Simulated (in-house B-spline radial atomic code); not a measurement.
# Au²⁷⁺: binding energies from hole states

How much more does a second hole in Au²⁷⁺ cost because of the first?

Method: Dirac-Hartree-Fock, average of configuration, Fermi nucleus, basis-set limit. Code: in-house B-spline radial atomic code version 1.

## Step 1: The atom as given

```
element       : gold (Z = 79)
charge        : +27
electrons     : 52
configuration : [Kr] 4d10 4f6
Hamiltonian   : Dirac-Coulomb
nucleus       : Fermi, rms radius 5.437 fm
```

The outer shells:

[Kr] 4d10 4f6
```
[Kr] core
4d [↑↓][↑↓][↑↓][↑↓][↑↓]
4f [↑ ][↑ ][↑ ][↑ ][↑ ][↑ ][  ]
```

The boxes draw the filling by Hund's rule, which heavy ions in jj coupling don't follow; these runs average over all states of the configuration.

Settings, as recorded:

```ini
Z = 79
electrons = 52.0
configuration = [Kr] 4d10 4f6
hamiltonian = dirac
method = hf
spin_polarised = False
nucleus = fermi
rms_radius = 5.4371
mass_number = 197
atomic_mass = 196.966570103
speed_of_light = 137.035999084
```

From the earlier run of the reference: total energy -18698.425872 hartree. Levels, eight at most:

```tsv
orbital	occupation	energy (eV)	<r> (bohr)
3d5/2	6	-3131.36	0.1689
4s1/2	2	-1611.91	0.3937
4p1/2	2	-1490.41	0.3938
4p3/2	4	-1380.02	0.4206
4d3/2	4	-1179.66	0.4188
4d5/2	6	-1157.79	0.4272
4f5/2	2.57143	-917.23	0.4108
4f7/2	3.42857	-912.01	0.4145
```

Single holes known from earlier runs (ΔSCF): 1s 82066.7 eV, 2p1/2 14700.3 eV, 3s 4350.61 eV, 3d5/2 3115.29 eV, 4s 1608.95 eV, 4p1/2 1487.38 eV, 4d3/2 1176.98 eV.

## Step 2: The 4s and 4d3/2 holes

In configurations, a minus sign after the shell means j = l − 1/2 and a plus sign j = l + 1/2; the count of electrons follows.

Changes to the settings of step 1:

```diff
@@ -1,4 +1,4 @@
 Z = 79
-electrons = 52.0
-configuration = [Kr] 4d10 4f6
+electrons = 50.0
+configuration = 1s2 2s2 2p6 3s2 3p6 3d10 4s1 4p6 4d-3 4d+6 4f6
 hamiltonian = dirac
```

Main fields of the result record, rounded:

```text
status: converged
iterations: 8
energy [hartree]: {"total": -18594.1418307, "kinetic": 21387.0267727, "nuclear": -44926.5533146, "coulomb": 5255.64525659, "exact_exchange": -310.260545418}
breit [hartree]: {"gaunt": 24.00252, "retardation": -2.539289, "frequency_dependence": -0.468121}
qed [hartree]: {"self_energy": 17.99725, "uehling": -3.646679, "wichmann_kroll": 0.1593727}
recoil [hartree]: 0.03172415
total_with_corrections [hartree]: -18558.6050423
orbitals [hartree, bohr; first row names the columns]:
  - ["name", "occ", "eps", "<r>"]
  - ["1s1/2", 2.0, -3023.9102, 0.016867]
  - ["2s1/2", 2.0, -569.69569, 0.070422]
  - ["2p1/2", 2.0, -546.83884, 0.058046]
  - ["2p3/2", 4.0, -479.2876, 0.066555]
  - ["3s1/2", 2.0, -164.99233, 0.18253]
  - ["3p1/2", 2.0, -154.85276, 0.17285]
  - ["3p3/2", 4.0, -139.63282, 0.18806]
  - ["3d3/2", 4.0, -122.96441, 0.16415]
  - ["3d5/2", 6.0, -119.78534, 0.16854]
  - ["4s1/2", 1.0, -63.222714, 0.39014]
  - ["4p1/2", 2.0, -58.366657, 0.3901]
  - ["4p3/2", 4.0, -54.37016, 0.41625]
  - ["4d3/2", 3.0, -47.160338, 0.41215]
  - ["4d5/2", 6.0, -46.349386, 0.42037]
  - ["4f5/2", 2.5714, -37.538991, 0.40035]
  - ["4f7/2", 3.4286, -37.445106, 0.40387]
sum_r [bohr^k]: {"-1": 568.7358, "1": 12.69589, "2": 4.888971}
energy_minus_base [hartree]: 104.284042
energy_minus_base_with_corrections [hartree]: 104.133967
```

Wall time 0.5 s (1 thread, shared host).

energy_minus_base is the energy less that of the reference run.

Radial density 4πr²n(r) and radial functions P(r) = rR(r):

```tsv
r (bohr)	4πr²n	4s1/2	4d5/2	4f7/2
0.00133	16.01	0.2361	0.0000	0.0000
0.00192	26.61	0.3015	0.0001	0.0000
0.00278	42.56	0.3753	0.0003	0.0000
0.00403	64.12	0.4479	0.0009	0.0000
0.00582	88.31	0.4988	0.0027	0.0000
0.00842	108.2	0.4941	0.0074	0.0001
0.0122	114.0	0.3831	0.0200	0.0003
0.0176	105.3	0.1219	0.0514	0.0012
0.0255	102.9	-0.2884	0.1254	0.0047
0.0368	127.1	-0.6883	0.2781	0.0164
0.0532	146.5	-0.7409	0.5456	0.0535
0.0770	123.5	-0.1171	0.8880	0.1567
0.111	121.8	0.8696	1.0603	0.3938
0.161	130.0	1.0217	0.6284	0.8327
0.233	75.06	-0.4068	-0.5417	1.3770
0.336	70.51	-1.8274	-1.6204	1.6687
0.487	49.26	-1.4920	-1.5461	1.3531
0.704	8.253	-0.4473	-0.6592	0.6371
1.02	0.2256	-0.0404	-0.1041	0.1344
1.47	0.0006567	-0.0008	-0.0044	0.0091
```

Clear maxima of the radial density (full grid of the record): 0.012, 0.053, 0.13, 0.34 bohr.

## Step 3: The 3d5/2 and 4p1/2 holes

Changes to the settings of step 2:

```diff
@@ -2,3 +2,3 @@
 electrons = 50.0
-configuration = 1s2 2s2 2p6 3s2 3p6 3d10 4s1 4p6 4d-3 4d+6 4f6
+configuration = 1s2 2s2 2p6 3s2 3p6 3d-4 3d+5 4s2 4p-1 4p+4 4d10 4f6
 hamiltonian = dirac
```

Results of the run:

```text
status: converged
iterations: 8
energy [hartree]: {"total": -18526.8759077, "kinetic": 21326.1325507, "nuclear": -44734.8371762, "coulomb": 5187.80076706, "exact_exchange": -305.972049349}
breit [hartree]: {"gaunt": 23.86196, "retardation": -2.519143, "frequency_dependence": -0.4678226}
qed [hartree]: {"self_energy": 18.06399, "uehling": -3.660302, "wichmann_kroll": 0.1599344}
recoil [hartree]: 0.03194584
total_with_corrections [hartree]: -18491.4053506
orbitals [hartree, bohr; first row names the columns]:
  - ["name", "occ", "eps", "<r>"]
  - ["1s1/2", 2.0, -3026.6351, 0.016867]
  - ["2s1/2", 2.0, -572.31197, 0.070383]
  - ["2p1/2", 2.0, -549.50621, 0.058041]
  - ["2p3/2", 4.0, -481.80622, 0.066506]
  - ["3s1/2", 2.0, -166.56226, 0.18175]
  - ["3p1/2", 2.0, -156.46834, 0.1724]
  - ["3p3/2", 4.0, -140.99861, 0.18733]
  - ["3d3/2", 4.0, -124.84297, 0.16295]
  - ["3d5/2", 5.0, -121.53396, 0.16863]
  - ["4s1/2", 2.0, -63.457648, 0.38841]
  - ["4p1/2", 1.0, -59.270616, 0.38712]
  - ["4p3/2", 4.0, -54.914034, 0.41339]
  - ["4d3/2", 4.0, -47.478371, 0.4091]
  - ["4d5/2", 6.0, -46.77064, 0.41603]
  - ["4f5/2", 2.5714, -38.024218, 0.39494]
  - ["4f7/2", 3.4286, -37.818217, 0.39911]
sum_r [bohr^k]: {"-1": 566.3092, "1": 12.84322, "2": 4.96845}
energy_minus_base [hartree]: 171.549965
energy_minus_base_with_corrections [hartree]: 171.333658
```

It took 0.48 s on 1 thread, shared host.

## Step 4: The 2p1/2 and 3d5/2 holes

Changes to the settings of step 3:

```diff
@@ -2,3 +2,3 @@
 electrons = 50.0
-configuration = 1s2 2s2 2p6 3s2 3p6 3d-4 3d+5 4s2 4p-1 4p+4 4d10 4f6
+configuration = 1s2 2s2 2p-1 2p+4 3s2 3p6 3d-4 3d+5 4s2 4p6 4d10 4f6
 hamiltonian = dirac
```

Results of the run:

```text
status: converged
iterations: 9
energy [hartree]: {"total": -18038.5497705, "kinetic": 20675.6294412, "nuclear": -43449.6705453, "coulomb": 5024.734195, "exact_exchange": -289.242861325}
breit [hartree]: {"gaunt": 21.71556, "retardation": -2.290346, "frequency_dependence": -0.468516}
qed [hartree]: {"self_energy": 18.03972, "uehling": -3.648452, "wichmann_kroll": 0.1592436}
recoil [hartree]: 0.03292788
total_with_corrections [hartree]: -18005.0096362
orbitals [hartree, bohr; first row names the columns]:
  - ["name", "occ", "eps", "<r>"]
  - ["1s1/2", 2.0, -3041.366, 0.016855]
  - ["2s1/2", 2.0, -579.67186, 0.070094]
  - ["2p1/2", 1.0, -559.69482, 0.057969]
  - ["2p3/2", 4.0, -490.31056, 0.066089]
  - ["3s1/2", 2.0, -169.12015, 0.18029]
  - ["3p1/2", 2.0, -159.1903, 0.17041]
  - ["3p3/2", 4.0, -143.56228, 0.18537]
  - ["3d3/2", 4.0, -127.63227, 0.16085]
  - ["3d5/2", 5.0, -124.35465, 0.16623]
  - ["4s1/2", 2.0, -64.266062, 0.385]
  - ["4p1/2", 2.0, -59.819246, 0.38372]
  - ["4p3/2", 4.0, -55.555271, 0.40923]
  - ["4d3/2", 4.0, -48.21553, 0.4039]
  - ["4d5/2", 6.0, -47.343597, 0.41092]
  - ["4f5/2", 2.5714, -38.418855, 0.38971]
  - ["4f7/2", 3.4286, -38.140255, 0.39398]
sum_r [bohr^k]: {"-1": 550.0412, "1": 13.02201, "2": 5.0171}
energy_minus_base [hartree]: 659.876102
energy_minus_base_with_corrections [hartree]: 657.729373
```

Wall time 0.52 s (1 thread, shared host).

## Step 5: The 3s and 4s holes

Changes to the settings of step 4:

```diff
@@ -2,3 +2,3 @@
 electrons = 50.0
-configuration = 1s2 2s2 2p-1 2p+4 3s2 3p6 3d-4 3d+5 4s2 4p6 4d10 4f6
+configuration = 1s2 2s2 2p6 3s1 3p6 3d10 4s1 4p6 4d10 4f6
 hamiltonian = dirac
```

Results of the run:

```text
status: converged
iterations: 13
energy [hartree]: {"total": -18477.2211669, "kinetic": 21224.2895857, "nuclear": -44591.2320351, "coulomb": 5193.30659502, "exact_exchange": -303.585312478}
breit [hartree]: {"gaunt": 23.79116, "retardation": -2.522791, "frequency_dependence": -0.4721985}
qed [hartree]: {"self_energy": 17.75129, "uehling": -3.598557, "wichmann_kroll": 0.1573448}
recoil [hartree]: 0.03128488
total_with_corrections [hartree]: -18442.0836338
orbitals [hartree, bohr; first row names the columns]:
  - ["name", "occ", "eps", "<r>"]
  - ["1s1/2", 2.0, -3026.8982, 0.016866]
  - ["2s1/2", 2.0, -571.76156, 0.070451]
  - ["2p1/2", 2.0, -549.23948, 0.058019]
  - ["2p3/2", 4.0, -481.55228, 0.066516]
  - ["3s1/2", 1.0, -156.82484, 0.17224]
  - ["3p1/2", 2.0, -155.99793, 0.17233]
  - ["3p3/2", 4.0, -140.64286, 0.18749]
  - ["3d3/2", 4.0, -124.51512, 0.16315]
  - ["3d5/2", 6.0, -121.23739, 0.16776]
  - ["4s1/2", 1.0, -73.554667, 0.39773]
  - ["4p1/2", 2.0, -58.968617, 0.38777]
  - ["4p3/2", 4.0, -54.747564, 0.41388]
  - ["4d3/2", 4.0, -47.570023, 0.40916]
  - ["4d5/2", 6.0, -46.720356, 0.41719]
  - ["4f5/2", 2.5714, -38.044337, 0.39534]
  - ["4f7/2", 3.4286, -37.829946, 0.39884]
sum_r [bohr^k]: {"-1": 564.4906, "1": 12.83535, "2": 4.968801}
energy_minus_base [hartree]: 221.204705
energy_minus_base_with_corrections [hartree]: 220.655375
```

Run time: 0.68 s. Hardware: 1 thread, shared host.

## Step 6: The 1s and 1s holes

Changes to the settings of step 5:

```diff
@@ -2,3 +2,3 @@
 electrons = 50.0
-configuration = 1s2 2s2 2p6 3s1 3p6 3d10 4s1 4p6 4d10 4f6
+configuration = 2s2 2p6 3s2 3p6 3d10 4s2 4p6 4d10 4f6
 hamiltonian = dirac
```

Results of the run:

```text
status: converged
iterations: 9
energy [hartree]: {"total": -12615.3488981, "kinetic": 14052.0569209, "nuclear": -31221.0551025, "coulomb": 4811.24588494, "exact_exchange": -257.596601465}
breit [hartree]: {"gaunt": 7.874626, "retardation": -0.7599251, "frequency_dependence": -0.02933104}
qed [hartree]: {"self_energy": 4.04632, "uehling": -0.6625179, "wichmann_kroll": 0.02896772}
recoil [hartree]: 0.02513946
total_with_corrections [hartree]: -12604.8256191
orbitals [hartree, bohr; first row names the columns]:
  - ["name", "occ", "eps", "<r>"]
  - ["2s1/2", 2.0, -593.04438, 0.069118]
  - ["2p1/2", 2.0, -577.43381, 0.056388]
  - ["2p3/2", 4.0, -503.69695, 0.064944]
  - ["3s1/2", 2.0, -171.59081, 0.17827]
  - ["3p1/2", 2.0, -162.7244, 0.16763]
  - ["3p3/2", 4.0, -146.01983, 0.1829]
  - ["3d3/2", 4.0, -129.1423, 0.15874]
  - ["3d5/2", 6.0, -125.49592, 0.16349]
  - ["4s1/2", 2.0, -64.838921, 0.38186]
  - ["4p1/2", 2.0, -60.636177, 0.379]
  - ["4p3/2", 4.0, -56.099725, 0.40547]
  - ["4d3/2", 4.0, -48.500036, 0.40109]
  - ["4d5/2", 6.0, -47.571675, 0.40947]
  - ["4f5/2", 2.5714, -38.284624, 0.39042]
  - ["4f7/2", 3.4286, -38.055362, 0.3941]
sum_r [bohr^k]: {"-1": 395.2115, "1": 13.11002, "2": 4.987613}
energy_minus_base [hartree]: 6083.07697
energy_minus_base_with_corrections [hartree]: 6057.91339
```

Wall time 0.48 s (1 thread, shared host).

## Step 7: Results

| two holes | ΔSCF (eV) | less the two single holes (eV) |
| --- | --- | --- |
| 4s and 4d3/2 | 2837.71 | 51.78 |
| 3d5/2 and 4p1/2 | 4668.11 | 65.45 |
| 2p1/2 and 3d5/2 | 17956.1 | 140.57 |
| 3s and 4s | 6019.29 | 59.72 |
| 1s and 1s | 165529.0 | 1395.48 |

What this shows: Two holes cost more than the sum of each, because the second electron leaves a more charged ion. The excess runs from 51.8 eV (4s and 4d3/2) to 1395.5 eV (1s and 1s); it tends to be largest where both holes are compact. Two partly filled shells share a symmetry and can mix in the average, which may lower the energy, in these hole states: 3s and 4s. Values are for the free ion, measured from the vacuum level.
